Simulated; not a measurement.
**Molecular dynamics of K2InAgF6**

Input file:

```yaml
crystal:
  lattice:
    - [9.119094, 0.0, 0.0]
    - [0.0, 9.119094, 0.0]
    - [0.0, 0.0, 9.119094]
  atoms:
    - { symbol: K, position: [0.20862151, 0.28552561, 0.24240342] }
    - { symbol: K, position: [0.73862177, 0.79530061, 0.73868423] }
    - { symbol: In, position: [0.01108324, -0.00013886, 0.03193131] }
    - { symbol: Ag, position: [0.58205449, 0.47653963, 0.57642092] }
    - { symbol: F, position: [0.4586834, 0.52723195, 0.23706656] }
    - { symbol: F, position: [0.77909007, 0.37534261, 0.50243376] }
    - { symbol: F, position: [0.56734013, 0.49680064, 0.79830064] }
    - { symbol: F, position: [0.47917294, 0.22811049, 0.48478925] }
    - { symbol: F, position: [0.55609854, 0.77014093, 0.47829756] }
    - { symbol: F, position: [0.18594789, 0.56807942, 0.50399049] }
    - { symbol: K, position: [0.73730551, 0.77429397, 0.2364035] }
    - { symbol: K, position: [0.27010484, 0.34063985, 0.72159374] }
    - { symbol: In, position: [0.50834464, 0.52506821, 0.01302881] }
    - { symbol: Ag, position: [0.02610699, -0.09742126, 0.45045882] }
    - { symbol: F, position: [-0.03881835, 0.02310873, 0.24870461] }
    - { symbol: F, position: [0.26311176, -0.03078029, 0.44714379] }
    - { symbol: F, position: [0.0876229, -0.01481625, 0.74953416] }
    - { symbol: F, position: [-0.11913035, 0.71211193, 0.48612214] }
    - { symbol: F, position: [0.0845939, 0.26617141, 0.52041358] }
    - { symbol: F, position: [0.72683248, 0.01812055, 0.4745564] }
    - { symbol: K, position: [0.86959807, 0.1967538, 0.71021489] }
    - { symbol: K, position: [0.28686735, 0.70791004, 0.23696174] }
    - { symbol: In, position: [0.4861036, 0.00158792, 0.48488463] }
    - { symbol: Ag, position: [-0.04042307, 0.54419166, -0.01676045] }
    - { symbol: F, position: [-0.0194858, 0.51785234, 0.73208352] }
    - { symbol: F, position: [0.27050129, 0.56048612, 0.00440806] }
    - { symbol: F, position: [-0.02196452, 0.49633291, 0.27192374] }
    - { symbol: F, position: [0.19569105, 0.1230188, -0.02923644] }
    - { symbol: F, position: [-0.13665533, 0.81846882, 0.00535223] }
    - { symbol: F, position: [0.71768667, 0.53618061, 0.08398286] }
    - { symbol: K, position: [0.24432255, 0.7594696, 0.79984137] }
    - { symbol: K, position: [0.7169478, 0.2399976, 0.21501808] }
    - { symbol: In, position: [-0.0264916, 0.49413256, 0.49588552] }
    - { symbol: Ag, position: [0.40839181, 0.01524281, 0.00564676] }
    - { symbol: F, position: [0.51802026, 0.0021628, 0.71383346] }
    - { symbol: F, position: [0.88121904, 0.16669147, 0.00509029] }
    - { symbol: F, position: [0.53183151, -0.0367154, 0.26493415] }
    - { symbol: F, position: [0.51878952, 0.75180442, -0.05621752] }
    - { symbol: F, position: [0.45354714, 0.29297233, -0.01260055] }
    - { symbol: F, position: [0.17349838, -0.15036781, 0.04356605] }
basis:
  ecutwfc: 420.0
kpoints:
  mp_grid: { grid: [1, 1, 1] }
hamiltonian:
  xc: pbe
scf:
  occupations: { method: fermi_dirac, width: 0.05 }
  lower_state_search: "off"
md:
  timestep: 2
  n_steps: 400
  ensemble: nvt_langevin
  temperature: 1920.0
  initial_velocities: maxwell_boltzmann
  seed: 682870
  friction: 0.01
```

Run as:

```bash
$ dft run input.yaml --threads 2 --pin off --max-ram 5120MiB --backend cpu --events-out ev --progress --plain --runs-dir out
```

It goes on from the last frame of an earlier run, with new velocities.

Output, in part (step lines):

```
md step     0: t =     0.00 fs  T =  1872.0 K  F+E_penalty+E_count = -84478.72707909 eV  E_kin = 9.678989 eV  (10 SCF iters)
md step     1: t =     2.00 fs  T =  1848.5 K  F+E_penalty+E_count = -84478.85205849 eV  E_kin = 9.557488 eV  (10 SCF iters)
md step     2: t =     4.00 fs  T =  1858.4 K  F+E_penalty+E_count = -84478.92861642 eV  E_kin = 9.608540 eV  (10 SCF iters)
md step     3: t =     6.00 fs  T =  1872.0 K  F+E_penalty+E_count = -84478.97639743 eV  E_kin = 9.679232 eV  (10 SCF iters)
md step     4: t =     8.00 fs  T =  1921.2 K  F+E_penalty+E_count = -84478.98906276 eV  E_kin = 9.933599 eV  (10 SCF iters)
md step     5: t =    10.00 fs  T =  1885.5 K  F+E_penalty+E_count = -84478.97600559 eV  E_kin = 9.748571 eV  (7 SCF iters)
md step     6: t =    12.00 fs  T =  1927.9 K  F+E_penalty+E_count = -84478.94409930 eV  E_kin = 9.968246 eV  (8 SCF iters)
md step     7: t =    14.00 fs  T =  1910.0 K  F+E_penalty+E_count = -84478.87797632 eV  E_kin = 9.875512 eV  (8 SCF iters)
[... lines left out ...]
```

The steps, from the saved trajectory:

```tsv
time (fs)	T (K)	potential energy less start (eV)
0	1872	0.000
26	1712	0.339
52	1949	1.719
78	1398	3.500
104	1534	3.942
130	1647	2.890
156	2000	2.414
182	1433	2.601
208	1804	0.686
234	1668	1.146
260	1376	1.838
286	1640	2.307
312	1834	2.523
338	1648	2.006
364	1557	2.376
390	1493	3.383
416	1535	2.285
442	1585	2.957
468	1932	2.608
494	1789	2.588
520	1573	4.124
546	2005	3.609
572	2235	2.047
598	1672	3.013
624	2215	1.048
650	2169	1.585
676	1733	1.947
702	1492	3.239
728	1905	2.152
754	2223	2.792
780	2229	2.174
```

The run went to its last step. A run of 0.8 ps of so small a system gives no equilibrium averages. Limits of this set-up: coarse k mesh.

Mean squared displacements from the first frame to the last, about the centre of mass: K 0.83 Å², In 0.23 Å², Ag 1.28 Å², F 1.53 Å².

Last frame:

```xyz
40
Lattice="9.1191 0.0000 0.0000 0.0000 9.1191 0.0000 0.0000 0.0000 9.1191" Properties=species:S:1:pos:R:3
K 3.360 1.913 2.057
K 7.770 6.729 6.584
In 0.083 -0.300 -0.455
Ag 5.719 4.643 4.540
F 4.956 4.200 1.802
F 8.189 4.040 3.063
F 5.184 4.458 6.591
F 5.170 2.045 4.516
F 5.729 7.023 3.721
F 2.531 3.776 4.697
K 7.503 7.270 2.340
K 3.155 1.628 6.550
In 5.278 4.543 -0.347
Ag 0.500 -0.046 4.726
F 0.681 -0.231 1.551
F 2.682 -0.530 4.071
F -1.562 -0.117 6.634
F 0.679 6.415 4.171
F 0.961 2.253 4.781
F 7.224 0.847 3.721
K 7.513 2.497 6.173
K 3.273 6.147 2.470
In 5.410 -0.041 4.159
Ag 0.049 4.049 0.531
F -0.592 4.553 6.406
F 3.085 5.116 -0.511
F 1.603 4.173 1.679
F 1.445 -0.402 -2.154
F -1.889 8.847 0.365
F 7.205 3.945 -0.782
K 2.495 6.469 6.208
K 7.146 2.267 1.741
In 0.615 4.098 4.356
Ag 5.109 -0.164 -0.925
F 5.145 -0.851 5.978
F 9.576 1.709 -0.227
F 5.348 0.118 2.265
F 5.379 6.660 -0.387
F 4.822 2.103 -0.462
F 0.732 -2.121 -0.608
```

The run took 24 min on 2 threads of Intel(R) Xeon(R) Platinum 8488C (Sapphire Rapids), on a shared host, peak memory 0.99 GiB.
